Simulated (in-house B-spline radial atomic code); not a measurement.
# At¹²⁺: excited configurations

Aim: the energies of several excited configurations of At¹²⁺ above a reference configuration, each from its own self-consistent run.

Method: Dirac-Hartree-Fock, average of configuration, Fermi nucleus, basis-set limit. Code: in-house B-spline radial atomic code version 1.

## (1) What is computed

- element: astatine (Z = 85)
- charge: +12
- electrons: 73
- configuration: [Xe] 4f14 5d5
- Hamiltonian: Dirac-Coulomb
- nucleus: Fermi, rms radius 5.539 fm

Outer shells as boxes (Hund's rule):

[Xe] 4f14 5d5
```
[Xe] core
4f [↑↓][↑↓][↑↓][↑↓][↑↓][↑↓][↑↓]
5d [↑ ][↑ ][↑ ][↑ ][↑ ]
```

The boxes draw the filling by Hund's rule, which heavy ions in jj coupling don't follow; these runs average over all states of the configuration.

Input settings:

```ini
Z = 85
electrons = 73.0
configuration = [Xe] 4f14 5d5
hamiltonian = dirac
method = hf
spin_polarised = False
nucleus = fermi
rms_radius = 5.539118752509976
mass_number = 210
atomic_mass = 209.987147423
speed_of_light = 137.035999084
```

From the earlier run of the reference: total energy -22867.080548 hartree. Levels, eight at most:

| orbital | occupation | energy (eV) | <r> (bohr) |
| --- | --- | --- | --- |
| 4d5/2 | 6 | -732.65 | 0.4089 |
| 4f5/2 | 6 | -434.44 | 0.4100 |
| 4f7/2 | 8 | -427.72 | 0.4156 |
| 5s1/2 | 2 | -409.44 | 0.7766 |
| 5p1/2 | 2 | -354.20 | 0.8114 |
| 5p3/2 | 4 | -320.59 | 0.8778 |
| 5d3/2 | 2 | -241.29 | 0.9794 |
| 5d5/2 | 3 | -236.20 | 1.002 |

## (2) [Xe] 4f13 5d5 9d1

Settings: those of step 1 with these lines changed.

```diff
@@ -2,3 +2,3 @@
 electrons = 73.0
-configuration = [Xe] 4f14 5d5
+configuration = [Xe] 4f13 5d5 9d1
 hamiltonian = dirac
```

The program writes no log. Results of the run, from its result record (rounded, main fields):

```text
status: converged
iterations: 9
energy [hartree]: {"total": -22853.1255673, "kinetic": 26942.1444761, "nuclear": -57466.2180151, "coulomb": 8064.93516436, "exact_exchange": -393.98719268}
breit [hartree]: {"gaunt": 31.50459, "retardation": -3.337531, "frequency_dependence": -0.6765682}
qed [hartree]: {"self_energy": 24.27802, "uehling": -5.403629, "wichmann_kroll": 0.2609295}
recoil [hartree]: 0.03524624
total_with_corrections [hartree]: -22806.4645076
orbitals [hartree, bohr; first row names the columns]:
  - ["name", "occ", "eps", "<r>"]
  - ["1s1/2", 2.0, -3551.4062, 0.015288]
  - ["2s1/2", 2.0, -657.23348, 0.063561]
  - ["2p1/2", 2.0, -631.27288, 0.052032]
  - ["2p3/2", 4.0, -535.59657, 0.06129]
  - ["3s1/2", 2.0, -170.1899, 0.16502]
  - ["3p1/2", 2.0, -158.50526, 0.15589]
  - ["3p3/2", 4.0, -136.66591, 0.17259]
  - ["3d3/2", 4.0, -117.85595, 0.14984]
  - ["3d5/2", 6.0, -113.30496, 0.15487]
  - ["4s1/2", 2.0, -48.474313, 0.36157]
  - ["4p1/2", 2.0, -43.301645, 0.36184]
  - ["4p3/2", 4.0, -37.721817, 0.39453]
  - ["4d3/2", 4.0, -29.314304, 0.39597]
  - ["4d5/2", 6.0, -28.258348, 0.40638]
  - ["5s1/2", 2.0, -15.998031, 0.76578]
  - ["5p1/2", 2.0, -13.933265, 0.79803]
  - ["5p3/2", 4.0, -12.641892, 0.86177]
  - ["4f5/2", 5.5714, -17.354264, 0.40431]
  - ["4f7/2", 7.4286, -17.102063, 0.40959]
  - ["5d3/2", 2.0, -9.6547857, 0.95302]
  - ["5d5/2", 3.0, -9.4532564, 0.97432]
  - ["9d3/2", 0.4, -1.587756, 5.9527]
  - ["9d5/2", 0.6, -1.5758963, 5.9989]
sum_r [bohr^k]: {"-1": 676.1498, "1": 33.09425, "2": 57.44891}
energy_minus_base [hartree]: 13.954981
energy_minus_base_with_corrections [hartree]: 13.9651616
```

It took 1.5 s on 1 thread, shared host.

energy_minus_base is the energy less that of the reference run.

## (3) Run with [Kr] 4d9 4f14 5s2 5p6 5d5 8g1

Settings: those of step 2 with these lines changed.

```diff
@@ -2,3 +2,3 @@
 electrons = 73.0
-configuration = [Xe] 4f13 5d5 9d1
+configuration = [Kr] 4d9 4f14 5s2 5p6 5d5 8g1
 hamiltonian = dirac
```

Main fields:

```text
status: converged
iterations: 9
energy [hartree]: {"total": -22841.4169955, "kinetic": 26929.3734328, "nuclear": -57439.1831161, "coulomb": 8061.37614913, "exact_exchange": -392.983461383}
breit [hartree]: {"gaunt": 31.46689, "retardation": -3.33154, "frequency_dependence": -0.6764848}
qed [hartree]: {"self_energy": 24.27818, "uehling": -5.403898, "wichmann_kroll": 0.2609424}
recoil [hartree]: 0.03525082
total_with_corrections [hartree]: -22794.7876489
orbitals [hartree, bohr; first row names the columns]:
  - ["name", "occ", "eps", "<r>"]
  - ["1s1/2", 2.0, -3551.7309, 0.015288]
  - ["2s1/2", 2.0, -657.47637, 0.063553]
  - ["2p1/2", 2.0, -631.5391, 0.052025]
  - ["2p3/2", 4.0, -535.8407, 0.06128]
  - ["3s1/2", 2.0, -170.21939, 0.16498]
  - ["3p1/2", 2.0, -158.55019, 0.15584]
  - ["3p3/2", 4.0, -136.69462, 0.17254]
  - ["3d3/2", 4.0, -117.91121, 0.14995]
  - ["3d5/2", 6.0, -113.35317, 0.155]
  - ["4s1/2", 2.0, -48.428196, 0.36159]
  - ["4p1/2", 2.0, -43.23743, 0.36186]
  - ["4p3/2", 4.0, -37.66212, 0.39461]
  - ["4d3/2", 3.6, -29.349118, 0.39549]
  - ["4d5/2", 5.4, -28.295433, 0.40584]
  - ["4f5/2", 6.0, -17.305215, 0.40462]
  - ["4f7/2", 8.0, -17.053462, 0.40989]
  - ["5s1/2", 2.0, -15.991936, 0.76577]
  - ["5p1/2", 2.0, -13.927285, 0.79803]
  - ["5p3/2", 4.0, -12.635409, 0.86178]
  - ["5d3/2", 2.0, -9.6461084, 0.95374]
  - ["5d5/2", 3.0, -9.4444738, 0.97513]
  - ["8g7/2", 0.44444, -1.3906195, 6.1762]
  - ["8g9/2", 0.55556, -1.3906849, 6.1768]
sum_r [bohr^k]: {"-1": 675.8317, "1": 33.30003, "2": 61.08427}
energy_minus_base [hartree]: 25.6635528
energy_minus_base_with_corrections [hartree]: 25.6420204
```

It took 2 s on 1 thread, shared host.

## (4) Configuration [Xe] 4f14 5d4 7g1

Settings: those of step 3 with these lines changed.

```diff
@@ -2,3 +2,3 @@
 electrons = 73.0
-configuration = [Kr] 4d9 4f14 5s2 5p6 5d5 8g1
+configuration = [Xe] 4f14 5d4 7g1
 hamiltonian = dirac
```

Main fields:

```text
status: converged
iterations: 9
energy [hartree]: {"total": -22860.1665163, "kinetic": 26947.5827477, "nuclear": -57527.0057101, "coulomb": 8115.61837672, "exact_exchange": -396.361930567}
breit [hartree]: {"gaunt": 31.49195, "retardation": -3.33499, "frequency_dependence": -0.6761528}
qed [hartree]: {"self_energy": 24.27476, "uehling": -5.403181, "wichmann_kroll": 0.2609078}
recoil [hartree]: 0.03522953
total_with_corrections [hartree]: -22813.5179913
orbitals [hartree, bohr; first row names the columns]:
  - ["name", "occ", "eps", "<r>"]
  - ["1s1/2", 2.0, -3550.6762, 0.015288]
  - ["2s1/2", 2.0, -656.43884, 0.063557]
  - ["2p1/2", 2.0, -630.49362, 0.052029]
  - ["2p3/2", 4.0, -534.80372, 0.061285]
  - ["3s1/2", 2.0, -169.30583, 0.16502]
  - ["3p1/2", 2.0, -157.62804, 0.15589]
  - ["3p3/2", 4.0, -135.78677, 0.17261]
  - ["3d3/2", 4.0, -116.98847, 0.14985]
  - ["3d5/2", 6.0, -112.43479, 0.1549]
  - ["4s1/2", 2.0, -47.738867, 0.36251]
  - ["4p1/2", 2.0, -42.574667, 0.36295]
  - ["4p3/2", 4.0, -37.037727, 0.39601]
  - ["4d3/2", 4.0, -28.648955, 0.3981]
  - ["4d5/2", 6.0, -27.60462, 0.40869]
  - ["5s1/2", 2.0, -15.64125, 0.77253]
  - ["5p1/2", 2.0, -13.587529, 0.80609]
  - ["5p3/2", 4.0, -12.331186, 0.87102]
  - ["4f5/2", 6.0, -16.648255, 0.40923]
  - ["4f7/2", 8.0, -16.400666, 0.41474]
  - ["5d3/2", 1.6, -9.4176908, 0.96675]
  - ["5d5/2", 2.4, -9.2250376, 0.98828]
  - ["7g7/2", 0.44444, -1.8131774, 4.5366]
  - ["7g9/2", 0.55556, -1.8134661, 4.5367]
sum_r [bohr^k]: {"-1": 676.8649, "1": 31.31732, "2": 40.62425}
energy_minus_base [hartree]: 6.91403203
energy_minus_base_with_corrections [hartree]: 6.91167793
```

Wall time 1.5 s (1 thread, shared host).

## (5) Run with [Xe] 4f14 5d4 8g1

Settings: those of step 4 with these lines changed.

```diff
@@ -2,3 +2,3 @@
 electrons = 73.0
-configuration = [Xe] 4f14 5d4 7g1
+configuration = [Xe] 4f14 5d4 8g1
 hamiltonian = dirac
```

Main fields:

```text
status: converged
iterations: 9
energy [hartree]: {"total": -22859.7374999, "kinetic": 26947.1602749, "nuclear": -57521.1114765, "coulomb": 8110.56946024, "exact_exchange": -396.355758594}
breit [hartree]: {"gaunt": 31.49205, "retardation": -3.335003, "frequency_dependence": -0.6761553}
qed [hartree]: {"self_energy": 24.27477, "uehling": -5.403183, "wichmann_kroll": 0.2609079}
recoil [hartree]: 0.03522859
total_with_corrections [hartree]: -22813.0888813
orbitals [hartree, bohr; first row names the columns]:
  - ["name", "occ", "eps", "<r>"]
  - ["1s1/2", 2.0, -3550.7456, 0.015288]
  - ["2s1/2", 2.0, -656.50848, 0.063557]
  - ["2p1/2", 2.0, -630.5632, 0.052029]
  - ["2p3/2", 4.0, -534.87335, 0.061285]
  - ["3s1/2", 2.0, -169.37586, 0.16502]
  - ["3p1/2", 2.0, -157.69804, 0.15589]
  - ["3p3/2", 4.0, -135.85682, 0.17261]
  - ["3d3/2", 4.0, -117.05844, 0.14986]
  - ["3d5/2", 6.0, -112.50478, 0.1549]
  - ["4s1/2", 2.0, -47.809472, 0.36251]
  - ["4p1/2", 2.0, -42.645257, 0.36295]
  - ["4p3/2", 4.0, -37.108374, 0.39601]
  - ["4d3/2", 4.0, -28.719556, 0.3981]
  - ["4d5/2", 6.0, -27.675236, 0.40869]
  - ["5s1/2", 2.0, -15.711321, 0.77245]
  - ["5p1/2", 2.0, -13.657272, 0.80597]
  - ["5p3/2", 4.0, -12.40043, 0.87083]
  - ["4f5/2", 6.0, -16.718746, 0.40922]
  - ["4f7/2", 8.0, -16.471161, 0.41473]
  - ["5d3/2", 1.6, -9.4858979, 0.96636]
  - ["5d5/2", 2.4, -9.2930395, 0.98785]
  - ["8g7/2", 0.44444, -1.3841704, 6.2126]
  - ["8g9/2", 0.55556, -1.3842896, 6.2129]
sum_r [bohr^k]: {"-1": 676.7956, "1": 32.9906, "2": 61.0403}
energy_minus_base [hartree]: 7.34304836
energy_minus_base_with_corrections [hartree]: 7.34078802
```

Wall time 1.6 s (1 thread, shared host).

## (6) Run with [Kr] 4d9 4f14 5s2 5p6 5d5 6d1

Settings: those of step 5 with these lines changed.

```diff
@@ -2,3 +2,3 @@
 electrons = 73.0
-configuration = [Xe] 4f14 5d4 8g1
+configuration = [Kr] 4d9 4f14 5s2 5p6 5d5 6d1
 hamiltonian = dirac
```

Main fields:

```text
status: converged
iterations: 9
energy [hartree]: {"total": -22844.7177826, "kinetic": 26932.6619057, "nuclear": -57472.078404, "coulomb": 8087.78314335, "exact_exchange": -393.084427635}
breit [hartree]: {"gaunt": 31.46872, "retardation": -3.331868, "frequency_dependence": -0.6764619}
qed [hartree]: {"self_energy": 24.27796, "uehling": -5.403851, "wichmann_kroll": 0.2609401}
recoil [hartree]: 0.03525618
total_with_corrections [hartree]: -22798.0870863
orbitals [hartree, bohr; first row names the columns]:
  - ["name", "occ", "eps", "<r>"]
  - ["1s1/2", 2.0, -3551.3425, 0.015288]
  - ["2s1/2", 2.0, -657.08957, 0.063554]
  - ["2p1/2", 2.0, -631.15163, 0.052025]
  - ["2p3/2", 4.0, -535.45391, 0.06128]
  - ["3s1/2", 2.0, -169.84215, 0.16498]
  - ["3p1/2", 2.0, -158.17222, 0.15585]
  - ["3p3/2", 4.0, -136.3179, 0.17254]
  - ["3d3/2", 4.0, -117.53295, 0.14995]
  - ["3d5/2", 6.0, -112.97532, 0.155]
  - ["4s1/2", 2.0, -48.06235, 0.36162]
  - ["4p1/2", 2.0, -42.87182, 0.3619]
  - ["4p3/2", 4.0, -37.297933, 0.39467]
  - ["4d3/2", 3.6, -28.985778, 0.39556]
  - ["4d5/2", 5.4, -27.932587, 0.40592]
  - ["4f5/2", 6.0, -16.941165, 0.40483]
  - ["4f7/2", 8.0, -16.68964, 0.41012]
  - ["5s1/2", 2.0, -15.649986, 0.76634]
  - ["5p1/2", 2.0, -13.587926, 0.79871]
  - ["5p3/2", 4.0, -12.299194, 0.86272]
  - ["5d3/2", 2.0, -9.3158725, 0.95477]
  - ["5d5/2", 3.0, -9.1154539, 0.9763]
  - ["6d3/2", 0.4, -4.7300304, 1.913]
  - ["6d5/2", 0.6, -4.6671651, 1.9412]
sum_r [bohr^k]: {"-1": 676.2187, "1": 29.06946, "2": 21.715}
energy_minus_base [hartree]: 22.3627657
energy_minus_base_with_corrections [hartree]: 22.342583
```

Run time: 1.5 s. Hardware: 1 thread, shared host.

## (7) The excitation energies

| net move | configuration | energy above the reference (eV) | with Breit, QED, recoil (eV) | largest <r> (bohr) |
| --- | --- | --- | --- | --- |
| 5d → 7g | [Xe] 4f14 5d4 7g1 | 188.14 | 188.08 | 4.54 |
| 5d → 8g | [Xe] 4f14 5d4 8g1 | 199.81 | 199.75 | 6.21 |
| 4f → 9d | [Xe] 4f13 5d5 9d1 | 379.73 | 380.01 | 6.00 |
| 4d → 6d | [Kr] 4d9 4f14 5s2 5p6 5d5 6d1 | 608.52 | 607.97 | 1.94 |
| 4d → 8g | [Kr] 4d9 4f14 5s2 5p6 5d5 8g1 | 698.34 | 697.75 | 6.18 |

Quantum defects of the promoted electron, δ = n − ζ/√(−2ε) with ζ = 13 and ε its orbital energy in hartree:

| promotion | δ |
| --- | --- |
| 5d → 7g | 0.174 |
| 5d → 8g | 0.187 |
| 4f → 9d | 1.688 |
| 4d → 6d | 1.756 |
| 4d → 8g | 0.205 |

What this shows: The lowest of them is 5d → 7g at 188.14 eV and the highest 4d → 8g at 698.34 eV. Koopmans' estimate of the ionisation threshold is 236.20 eV; 3 configurations exceed it by over 2 % and could autoionise. Of those tabulated, the defect is largest for 6d (1.76) and least for 7g (0.17): low angular momentum penetrates the core, high angular momentum stays outside it. Two partly filled shells share a symmetry and can mix in the average, which may lower the energy, for: 4f → 9d; 4d → 6d; 4d → 8g. These are averages over configurations, without correlation, not spectroscopic levels.
